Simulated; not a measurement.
# MoGe (singlet): PBE, r2SCAN, PBE0, B3LYP, wB97M-V, B2PLYP, RPA-PBE over vertical spin and charge gaps, def2-TZVPP

Aim: run MoGe (singlet) with these functionals over vertical spin and charge gaps, and hold them against the top wave-function level at the same points.

Method: def2-TZVPP, all electrons in the functionals, frozen cores in the correlation of double hybrids and RPA; program: unnamed code, Gaussian basis.

To be run: PBE, r2SCAN, PBE0, B3LYP, wB97M-V, B2PLYP, RPA-PBE, at charge 0, singlet; charge 0, triplet; charge 1, doublet.

9 further runs of the same task are left out: 4 for a known fault of the program, 1 that didn't finish, 4 set aside as unsound or not needed.

## 1. The system

The geometry is a PBE0/def2-TZVP stationary point (not a proven minimum). No spin-orbit coupling is included. Elements past krypton take def2 core potentials. The filled d shell of Ge may be among the frozen orbitals whatever the setting's name suggests; the logs give the count.

2 atoms, charge 0, spin multiplicity 1.

Atoms are counted from 1 here; the program's logs count them from 0.

Bond lengths: Mo1–Ge2 2.250 Å.

No dispersion term is added; wB97M-V holds VV10 nonlocal correlation. B3LYP takes the VWN-RPA correlation.

The geometry shown and the zero of energy belong to the point charge 0, singlet. The yardstick, UCCSD(T), and other wave-function levels (R restricted, U unrestricted, valence and pair active spaces) come from earlier runs.

## 2. PBE, charge 0, singlet

File in.yaml:

```yaml
crystal:
  periodic: [false, false, false]
  atoms:
    - {symbol: Mo, position_ang: [0.000000, 0.000000, 0.000000]}
    - {symbol: Ge, position_ang: [0.000000, 0.000000, 2.249600]}
basis:
  gaussian: {orbitals: def2-TZVPP}
magnetization: {spin_polarized: true, initial_magnetization: 0}
hamiltonian: {xc: {name: PBE}}
output: {orbitals: {seedname: orbitals}}
```

Command:

```sh
$ dft run in.yaml --threads 1 --pin off --events-out ev --progress --plain --max-ram 4096MiB --backend cpu
```

Standard output:

```text
Functional definition: PBE
  name "PBE"
  cite "Perdew, Burke & Ernzerhof, Phys. Rev. Lett. 77, 3865 (1996) doi:10.1103/PhysRevLett.77.3865"
  parent pbe
  parameter kappa = 0.804
  parameter beta = 0.06672455060314922
  exchange = pbe_x(kappa = kappa, mu = beta*pi^2/3)
  correlation = pbe_c(beta = beta)
657 factors; their error is unknown
mean field evaluation 1: about -58345.4354 eV, gradient 5.9e1 eV
mean field evaluation 2: about -58193.6277 eV, gradient 1.3e2 eV
mean field evaluation 4: about -58359.3273 eV, gradient 1.9e1 eV
mean field evaluation 8: about -58360.3693 eV, gradient 1.3e1 eV
mean field evaluation 16: about -58361.7653 eV, gradient 4.8e-4 eV
mean field evaluation 32: about -58362.5034 eV, gradient 1.6e-3 eV
mean field evaluation 64: about -58361.7771 eV, gradient 7.3e-1 eV
mean field evaluation 96: about -58361.7608 eV, gradient 8.4e0 eV
mean field evaluation 128: about -58362.3891 eV, gradient 7.1e-4 eV
mean field evaluation 160: about -58362.3891 eV, gradient 2.2e-4 eV
mean field evaluation 192: about -58362.2028 eV, gradient 7.6e-6 eV
mean field evaluation 224: about -58362.3845 eV, gradient 5.3e-1 eV
mean field evaluation 256: about -58362.3708 eV, gradient 7.8e-1 eV
mean field evaluation 288: about -58358.5896 eV, gradient 2.0e1 eV
mean field evaluation 320: about -58361.5571 eV, gradient 3.9e0 eV
mean field evaluation 352: about -58362.4898 eV, gradient 4.5e-1 eV
mean field -58362.50341564 eV, -2144.7824409993 hartree, gradient 7.8e-6 eV, S^2 1.415234; 22 other end points of the search recorded, 0 dependent functions left out
reference -58362.50344792 eV, -2144.7824421853 hartree; 23, 23 occupied and 81, 81 virtual orbitals, 657 factors
Total energy: -58362.50344792 eV, -2144.7824421853 hartree
```

It took 1.8 min on 1 thread of AMD EPYC 7R13, shared host.

From the report: ⟨S²⟩ of the determinant 1.415 (pure singlet: 0.00). The determinant is far from a pure spin state, so its energy mixes those of several spin states (harmless only where they are near-degenerate, as at dissociation).

## 3. PBE, charge 0, triplet

in.yaml, as its differences from that of step 2:

```diff
@@ -7,3 +7,3 @@
   gaussian: {orbitals: def2-TZVPP}
-magnetization: {spin_polarized: true, initial_magnetization: 0}
+magnetization: {spin_polarized: true, initial_magnetization: 2}
 hamiltonian: {xc: {name: PBE}}
```

Command:

```sh
$ dft run in.yaml --threads 2 --pin off --events-out ev --progress --plain --max-ram 24576MiB --backend cuda --devices 0, --max-vram 18GiB
```

Standard output, shortened:

```text
Functional definition: PBE
  name "PBE"
  cite "Perdew, Burke & Ernzerhof, Phys. Rev. Lett. 77, 3865 (1996) doi:10.1103/PhysRevLett.77.3865"
  parent pbe
[...]
657 factors; their error is unknown
[...]
mean field -58362.89503850 eV, -2144.7968328737 hartree, gradient 9.9e-7 eV, S^2 2.868870; 17 other end points of the search recorded, 0 dependent functions left out
reference -58362.89507270 eV, -2144.7968341308 hartree; 24, 22 occupied and 80, 82 virtual orbitals, 657 factors
Total energy: -58362.89507270 eV, -2144.7968341308 hartree
```

Wall time 12 s (1 × H100 (card shared with other runs) with 2 threads of AMD EPYC 7R13, shared host); peak host memory 0.76 GiB.

From the report: ⟨S²⟩ of the determinant 2.869 (pure triplet: 2.00). The determinant is far from a pure spin state, so its energy mixes those of several spin states (harmless only where they are near-degenerate, as at dissociation).

From charge 0, singlet: -37.8 kJ/mol.

## 4. PBE, charge 1, doublet

in.yaml, as its differences from that of step 3:

```diff
@@ -7,3 +7,4 @@
   gaussian: {orbitals: def2-TZVPP}
-magnetization: {spin_polarized: true, initial_magnetization: 2}
+total_charge: 1
+magnetization: {spin_polarized: true, initial_magnetization: 1}
 hamiltonian: {xc: {name: PBE}}
```

Launched as before.

Standard output, shortened:

```text
Functional definition: PBE
  name "PBE"
  cite "Perdew, Burke & Ernzerhof, Phys. Rev. Lett. 77, 3865 (1996) doi:10.1103/PhysRevLett.77.3865"
  parent pbe
[...]
657 factors; their error is unknown
[...]
mean field -58355.51682915 eV, -2144.5256886811 hartree, gradient 2.6e-6 eV, S^2 1.798797; 33 other end points of the search recorded, 0 dependent functions left out
reference -58355.51686690 eV, -2144.5256900687 hartree; 23, 22 occupied and 81, 82 virtual orbitals, 657 factors
Total energy: -58355.51686690 eV, -2144.5256900687 hartree
```

Run time: 59 s. Hardware: 1 × H100 (card shared with other runs) with 2 threads of AMD EPYC 7R13, shared host; peak host memory 0.78 GiB.

From the report: ⟨S²⟩ of the determinant 1.799 (pure doublet: 0.75). The determinant is far from a pure spin state, so its energy mixes those of several spin states (harmless only where they are near-degenerate, as at dissociation).

From charge 0, singlet: +674.1 kJ/mol.

## 5. r2SCAN, charge 0, singlet

File in.yaml:

```yaml
crystal:
  periodic: [false, false, false]
  atoms:
    - {symbol: Mo, position_ang: [0.000000, 0.000000, 0.000000]}
    - {symbol: Ge, position_ang: [0.000000, 0.000000, 2.249600]}
basis:
  gaussian: {orbitals: def2-TZVPP}
magnetization: {spin_polarized: true, initial_magnetization: 0}
hamiltonian: {xc: {name: r2SCAN}}
```

Command:

```sh
$ dft run in.yaml --threads 1 --pin off --events-out ev --progress --plain --max-ram 4096MiB --backend cpu
```

Standard output, shortened:

```text
Functional definition: r2SCAN
  name "r2SCAN"
  cite "Furness, Kaplan, Ning, Perdew & Sun, J. Phys. Chem. Lett. 11, 8208 (2020) doi:10.1021/acs.jpclett.0c02405"
  cite "Furness, Kaplan, Ning, Perdew & Sun, J. Phys. Chem. Lett. 11, 9248 (2020) doi:10.1021/acs.jpclett.0c03077"
  parent r2scan
[...]
657 factors; their error is unknown
[...]
mean field -58370.73379232 eV, -2145.0849017634 hartree, gradient 2.2e-6 eV, S^2 1.605261; 14 other end points of the search recorded, 0 dependent functions left out
reference -58370.73381266 eV, -2145.0849025107 hartree; 23, 23 occupied and 81, 81 virtual orbitals, 657 factors
Total energy: -58370.73381266 eV, -2145.0849025107 hartree
```

Wall time 3.6 min (1 thread of AMD EPYC 7R13, shared host); peak memory 0.28 GiB.

From the report: ⟨S²⟩ of the determinant 1.605 (pure singlet: 0.00). The determinant is far from a pure spin state, so its energy mixes those of several spin states (harmless only where they are near-degenerate, as at dissociation).

## 6. r2SCAN, charge 0, triplet

in.yaml, as its differences from that of step 5:

```diff
@@ -7,3 +7,3 @@
   gaussian: {orbitals: def2-TZVPP}
-magnetization: {spin_polarized: true, initial_magnetization: 0}
+magnetization: {spin_polarized: true, initial_magnetization: 2}
 hamiltonian: {xc: {name: r2SCAN}}
```

Command:

```sh
$ dft run in.yaml --threads 2 --pin off --events-out ev --progress --plain --max-ram 24576MiB --backend cuda --devices 0, --max-vram 18GiB
```

Standard output, shortened:

```text
Functional definition: r2SCAN
  name "r2SCAN"
  cite "Furness, Kaplan, Ning, Perdew & Sun, J. Phys. Chem. Lett. 11, 8208 (2020) doi:10.1021/acs.jpclett.0c02405"
  cite "Furness, Kaplan, Ning, Perdew & Sun, J. Phys. Chem. Lett. 11, 9248 (2020) doi:10.1021/acs.jpclett.0c03077"
  parent r2scan
[...]
657 factors; their error is unknown
[...]
mean field -58371.31429903 eV, -2145.1062349914 hartree, gradient 4.2e-6 eV, S^2 3.607178; 21 other end points of the search recorded, 0 dependent functions left out
reference -58371.31432073 eV, -2145.1062357888 hartree; 24, 22 occupied and 80, 82 virtual orbitals, 657 factors
Total energy: -58371.31432073 eV, -2145.1062357888 hartree
```

Wall time 13 s (1 × H100 (card shared with other runs) with 2 threads of AMD EPYC 7R13, shared host); peak host memory 0.81 GiB.

From the report: ⟨S²⟩ of the determinant 3.607 (pure triplet: 2.00). The determinant is far from a pure spin state, so its energy mixes those of several spin states (harmless only where they are near-degenerate, as at dissociation).

From charge 0, singlet: -56.0 kJ/mol.

## 7. r2SCAN, charge 1, doublet

in.yaml, as its differences from that of step 6:

```diff
@@ -7,3 +7,4 @@
   gaussian: {orbitals: def2-TZVPP}
-magnetization: {spin_polarized: true, initial_magnetization: 2}
+total_charge: 1
+magnetization: {spin_polarized: true, initial_magnetization: 1}
 hamiltonian: {xc: {name: r2SCAN}}
```

Same command.

Standard output, shortened:

```text
Functional definition: r2SCAN
  name "r2SCAN"
  cite "Furness, Kaplan, Ning, Perdew & Sun, J. Phys. Chem. Lett. 11, 8208 (2020) doi:10.1021/acs.jpclett.0c02405"
  cite "Furness, Kaplan, Ning, Perdew & Sun, J. Phys. Chem. Lett. 11, 9248 (2020) doi:10.1021/acs.jpclett.0c03077"
  parent r2scan
[...]
657 factors; their error is unknown
[...]
mean field -58363.81850969 eV, -2144.8307698139 hartree, gradient 1.8e-6 eV, S^2 2.043237; 29 other end points of the search recorded, 0 dependent functions left out
reference -58363.81852368 eV, -2144.8307703282 hartree; 23, 22 occupied and 81, 82 virtual orbitals, 657 factors
Total energy: -58363.81852368 eV, -2144.8307703282 hartree
```

Wall time 86 s (1 × H100 (card shared with other runs) with 2 threads of AMD EPYC 7R13, shared host); peak host memory 0.81 GiB.

From the report: ⟨S²⟩ of the determinant 2.043 (pure doublet: 0.75). The determinant is far from a pure spin state, so its energy mixes those of several spin states (harmless only where they are near-degenerate, as at dissociation).

From charge 0, singlet: +667.2 kJ/mol.

## 8. PBE0, charge 0, singlet

File in.yaml:

```yaml
crystal:
  periodic: [false, false, false]
  atoms:
    - {symbol: Mo, position_ang: [0.000000, 0.000000, 0.000000]}
    - {symbol: Ge, position_ang: [0.000000, 0.000000, 2.249600]}
basis:
  gaussian: {orbitals: def2-TZVPP}
magnetization: {spin_polarized: true, initial_magnetization: 0}
hamiltonian: {xc: {name: PBE0}}
output: {orbitals: {seedname: orbitals}}
```

Command:

```sh
$ dft run in.yaml --threads 1 --pin off --events-out ev --progress --plain --max-ram 4096MiB --backend cpu
```

Standard output, shortened:

```text
Functional definition: PBE0
  name "PBE0"
  cite "Adamo & Barone, J. Chem. Phys. 110, 6158 (1999) doi:10.1063/1.478522"
  cite "Perdew, Burke & Ernzerhof, Phys. Rev. Lett. 77, 3865 (1996) doi:10.1103/PhysRevLett.77.3865"
  parent pbe
[...]
770 factors; their error is unknown
[...]
mean field -58362.47691243 eV, -2144.7814670241 hartree, gradient 5.8e-6 eV, S^2 1.490334; 12 other end points of the search recorded, 0 dependent functions left out
reference -58362.47693678 eV, -2144.7814679191 hartree; 23, 23 occupied and 81, 81 virtual orbitals, 770 factors
Total energy: -58362.47693678 eV, -2144.7814679191 hartree
```

It took 43 s on 1 thread of AMD EPYC 7R13, shared host; peak memory 0.33 GiB.

From the report: ⟨S²⟩ of the determinant 1.490 (pure singlet: 0.00). The determinant is far from a pure spin state, so its energy mixes those of several spin states (harmless only where they are near-degenerate, as at dissociation).

## 9. PBE0, charge 0, triplet

in.yaml, as its differences from that of step 8:

```diff
@@ -7,3 +7,3 @@
   gaussian: {orbitals: def2-TZVPP}
-magnetization: {spin_polarized: true, initial_magnetization: 0}
+magnetization: {spin_polarized: true, initial_magnetization: 2}
 hamiltonian: {xc: {name: PBE0}}
```

Command:

```sh
$ dft run in.yaml --threads 2 --pin off --events-out ev --progress --plain --max-ram 24576MiB --backend cuda --devices 0, --max-vram 18GiB
```

Standard output, shortened:

```text
Functional definition: PBE0
  name "PBE0"
  cite "Adamo & Barone, J. Chem. Phys. 110, 6158 (1999) doi:10.1063/1.478522"
  cite "Perdew, Burke & Ernzerhof, Phys. Rev. Lett. 77, 3865 (1996) doi:10.1103/PhysRevLett.77.3865"
  parent pbe
[...]
770 factors; their error is unknown
[...]
mean field -58363.22634338 eV, -2144.8090081037 hartree, gradient 2.2e-5 eV, S^2 3.523698; 12 other end points of the search recorded, 0 dependent functions left out
reference -58363.22637263 eV, -2144.8090091784 hartree; 24, 22 occupied and 80, 82 virtual orbitals, 770 factors
Total energy: -58363.22637263 eV, -2144.8090091784 hartree
```

Run time: 6.5 s. Hardware: 1 × H100 (card shared with other runs) with 2 threads of AMD EPYC 7R13, shared host; peak host memory 0.78 GiB.

From the report: ⟨S²⟩ of the determinant 3.524 (pure triplet: 2.00). The determinant is far from a pure spin state, so its energy mixes those of several spin states (harmless only where they are near-degenerate, as at dissociation).

From charge 0, singlet: -72.3 kJ/mol.

## 10. PBE0, charge 1, doublet

in.yaml, as its differences from that of step 9:

```diff
@@ -7,3 +7,4 @@
   gaussian: {orbitals: def2-TZVPP}
-magnetization: {spin_polarized: true, initial_magnetization: 2}
+total_charge: 1
+magnetization: {spin_polarized: true, initial_magnetization: 1}
 hamiltonian: {xc: {name: PBE0}}
```

Launched as before.

Standard output, shortened:

```text
Functional definition: PBE0
  name "PBE0"
  cite "Adamo & Barone, J. Chem. Phys. 110, 6158 (1999) doi:10.1063/1.478522"
  cite "Perdew, Burke & Ernzerhof, Phys. Rev. Lett. 77, 3865 (1996) doi:10.1103/PhysRevLett.77.3865"
  parent pbe
[...]
770 factors; their error is unknown
[...]
mean field -58355.83457068 eV, -2144.5373654673 hartree, gradient 4.0e-7 eV, S^2 2.163090; 15 other end points of the search recorded, 0 dependent functions left out
reference -58355.83459546 eV, -2144.5373663777 hartree; 23, 22 occupied and 81, 82 virtual orbitals, 770 factors
Total energy: -58355.83459546 eV, -2144.5373663777 hartree
```

Wall time 19 s (1 × H100 (card shared with other runs) with 2 threads of AMD EPYC 7R13, shared host); peak host memory 0.78 GiB.

From the report: ⟨S²⟩ of the determinant 2.163 (pure doublet: 0.75). The determinant is far from a pure spin state, so its energy mixes those of several spin states (harmless only where they are near-degenerate, as at dissociation).

From charge 0, singlet: +640.9 kJ/mol.

## 11. B3LYP, charge 0, singlet

File in.yaml:

```yaml
crystal:
  periodic: [false, false, false]
  atoms:
    - {symbol: Mo, position_ang: [0.000000, 0.000000, 0.000000]}
    - {symbol: Ge, position_ang: [0.000000, 0.000000, 2.249600]}
basis:
  gaussian: {orbitals: def2-TZVPP}
magnetization: {spin_polarized: true, initial_magnetization: 0}
hamiltonian: {xc: {name: B3LYP}}
```

Command:

```sh
$ dft run in.yaml --threads 1 --pin off --events-out ev --progress --plain --max-ram 4096MiB --backend cpu
```

Standard output, shortened:

```text
Functional definition: B3LYP
  name "B3LYP"
  cite "Stephens, Devlin, Chabalowski & Frisch, J. Phys. Chem. 98, 11623 (1994) doi:10.1021/j100096a001"
  cite "Becke, Phys. Rev. A 38, 3098 (1988) doi:10.1103/PhysRevA.38.3098"
  cite "Lee, Yang & Parr, Phys. Rev. B 37, 785 (1988) doi:10.1103/PhysRevB.37.785"
  cite "Vosko, Wilk & Nusair, Can. J. Phys. 58, 1200 (1980) doi:10.1139/p80-159"
[...]
751 factors; their error is unknown
[...]
mean field -58372.00387544 eV, -2145.1315764573 hartree, gradient 6.5e-6 eV, S^2 1.332424; 14 other end points of the search recorded, 0 dependent functions left out
reference -58372.00405287 eV, -2145.1315829774 hartree; 23, 23 occupied and 81, 81 virtual orbitals, 751 factors
Total energy: -58372.00405287 eV, -2145.1315829774 hartree
```

Run time: 82 s. Hardware: 1 thread of AMD EPYC 7R13, shared host; peak memory 0.37 GiB.

From the report: ⟨S²⟩ of the determinant 1.332 (pure singlet: 0.00). The determinant is far from a pure spin state, so its energy mixes those of several spin states (harmless only where they are near-degenerate, as at dissociation).

## 12. B3LYP, charge 0, triplet

in.yaml, as its differences from that of step 11:

```diff
@@ -7,3 +7,3 @@
   gaussian: {orbitals: def2-TZVPP}
-magnetization: {spin_polarized: true, initial_magnetization: 0}
+magnetization: {spin_polarized: true, initial_magnetization: 2}
 hamiltonian: {xc: {name: B3LYP}}
```

Command:

```sh
$ dft run in.yaml --threads 2 --pin off --events-out ev --progress --plain --max-ram 24576MiB --backend cuda --devices 0, --max-vram 18GiB
```

Standard output, shortened:

```text
Functional definition: B3LYP
  name "B3LYP"
  cite "Stephens, Devlin, Chabalowski & Frisch, J. Phys. Chem. 98, 11623 (1994) doi:10.1021/j100096a001"
  cite "Becke, Phys. Rev. A 38, 3098 (1988) doi:10.1103/PhysRevA.38.3098"
  cite "Lee, Yang & Parr, Phys. Rev. B 37, 785 (1988) doi:10.1103/PhysRevB.37.785"
  cite "Vosko, Wilk & Nusair, Can. J. Phys. 58, 1200 (1980) doi:10.1139/p80-159"
[...]
751 factors; their error is unknown
[...]
mean field -58372.44804823 eV, -2145.1478995061 hartree, gradient 8.3e-6 eV, S^2 3.116950; 14 other end points of the search recorded, 0 dependent functions left out
reference -58372.44823126 eV, -2145.1479062322 hartree; 24, 22 occupied and 80, 82 virtual orbitals, 751 factors
Total energy: -58372.44823126 eV, -2145.1479062322 hartree
```

It took 12 s on 1 × H100 (card shared with other runs) with 2 threads of AMD EPYC 7R13, shared host; peak host memory 0.78 GiB.

From the report: ⟨S²⟩ of the determinant 3.117 (pure triplet: 2.00). The determinant is far from a pure spin state, so its energy mixes those of several spin states (harmless only where they are near-degenerate, as at dissociation).

From charge 0, singlet: -42.9 kJ/mol.

## 13. B3LYP, charge 1, doublet

in.yaml, as its differences from that of step 12:

```diff
@@ -7,3 +7,4 @@
   gaussian: {orbitals: def2-TZVPP}
-magnetization: {spin_polarized: true, initial_magnetization: 2}
+total_charge: 1
+magnetization: {spin_polarized: true, initial_magnetization: 1}
 hamiltonian: {xc: {name: B3LYP}}
```

Same command.

Standard output, shortened:

```text
Functional definition: B3LYP
  name "B3LYP"
  cite "Stephens, Devlin, Chabalowski & Frisch, J. Phys. Chem. 98, 11623 (1994) doi:10.1021/j100096a001"
  cite "Becke, Phys. Rev. A 38, 3098 (1988) doi:10.1103/PhysRevA.38.3098"
  cite "Lee, Yang & Parr, Phys. Rev. B 37, 785 (1988) doi:10.1103/PhysRevB.37.785"
  cite "Vosko, Wilk & Nusair, Can. J. Phys. 58, 1200 (1980) doi:10.1139/p80-159"
[...]
751 factors; their error is unknown
[...]
mean field -58365.15067676 eV, -2144.8797260510 hartree, gradient 3.0e-6 eV, S^2 1.904721; 24 other end points of the search recorded, 0 dependent functions left out
reference -58365.15086974 eV, -2144.8797331429 hartree; 23, 22 occupied and 81, 82 virtual orbitals, 751 factors
Total energy: -58365.15086974 eV, -2144.8797331429 hartree
```

Run time: 14 s. Hardware: 1 × H100 (card shared with other runs) with 2 threads of AMD EPYC 7R13, shared host; peak host memory 0.78 GiB.

From the report: ⟨S²⟩ of the determinant 1.905 (pure doublet: 0.75). The determinant is far from a pure spin state, so its energy mixes those of several spin states (harmless only where they are near-degenerate, as at dissociation).

From charge 0, singlet: +661.2 kJ/mol.

## 14. wB97M-V, charge 0, singlet

File in.yaml:

```yaml
crystal:
  periodic: [false, false, false]
  atoms:
    - {symbol: Mo, position_ang: [0.000000, 0.000000, 0.000000]}
    - {symbol: Ge, position_ang: [0.000000, 0.000000, 2.249600]}
basis:
  gaussian: {orbitals: def2-TZVPP}
magnetization: {spin_polarized: true, initial_magnetization: 0}
hamiltonian: {xc: {name: wB97M-V}}
output: {orbitals: {seedname: orbitals}}
```

Command:

```sh
$ dft run in.yaml --threads 1 --pin off --events-out ev --progress --plain --max-ram 4096MiB --backend cpu
```

Standard output, shortened:

```text
Functional definition: wB97M-V
  name "wB97M-V"
  cite "Mardirossian & Head-Gordon, J. Chem. Phys. 144, 214110 (2016) doi:10.1063/1.4952647"
  cite "Becke, J. Chem. Phys. 107, 8554 (1997) doi:10.1063/1.475007"
  cite "Vydrov & Van Voorhis, J. Chem. Phys. 133, 244103 (2010) doi:10.1063/1.3521275"
  # Of w^i u^j: cxij and so on, Table III.
[...]
  gx(w, u) = 1 - cx + cx01*u + cx10*w
  gss(w, u) = css00 + css04*u^4 + css10*w + css20*w^2 + css43*w^4*u^3
  gos(w, u) = cos00 + cos10*w + (cos20 + cos21*u)*w^2 + (cos60 + cos61*u)*w^6
[...]
      + integral(e_c_pw_mod_opposite_spin*gos(b97_w_opposite, b97_u_opposite)) + vv10(b, c)
712 factors; their error is unknown
133 factors; integrals over basis functions are off by at most 1.3e-4 eV
[...]
mean field -58363.91327182 eV, -2144.8342522582 hartree, gradient 8.8e-6 eV, S^2 0.972646; 7 other end points of the search recorded, 0 dependent functions left out
reference -58363.91330908 eV, -2144.8342536275 hartree; 23, 23 occupied and 81, 81 virtual orbitals, 712 factors
Total energy: -58363.91330908 eV, -2144.8342536275 hartree
```

Run time: 2 min. Hardware: 1 thread of AMD EPYC 7R13, shared host; peak memory 0.52 GiB.

From the report: ⟨S²⟩ of the determinant 0.973 (pure singlet: 0.00). The determinant is far from a pure spin state, so its energy mixes those of several spin states (harmless only where they are near-degenerate, as at dissociation).

[end of part 1 of 2]
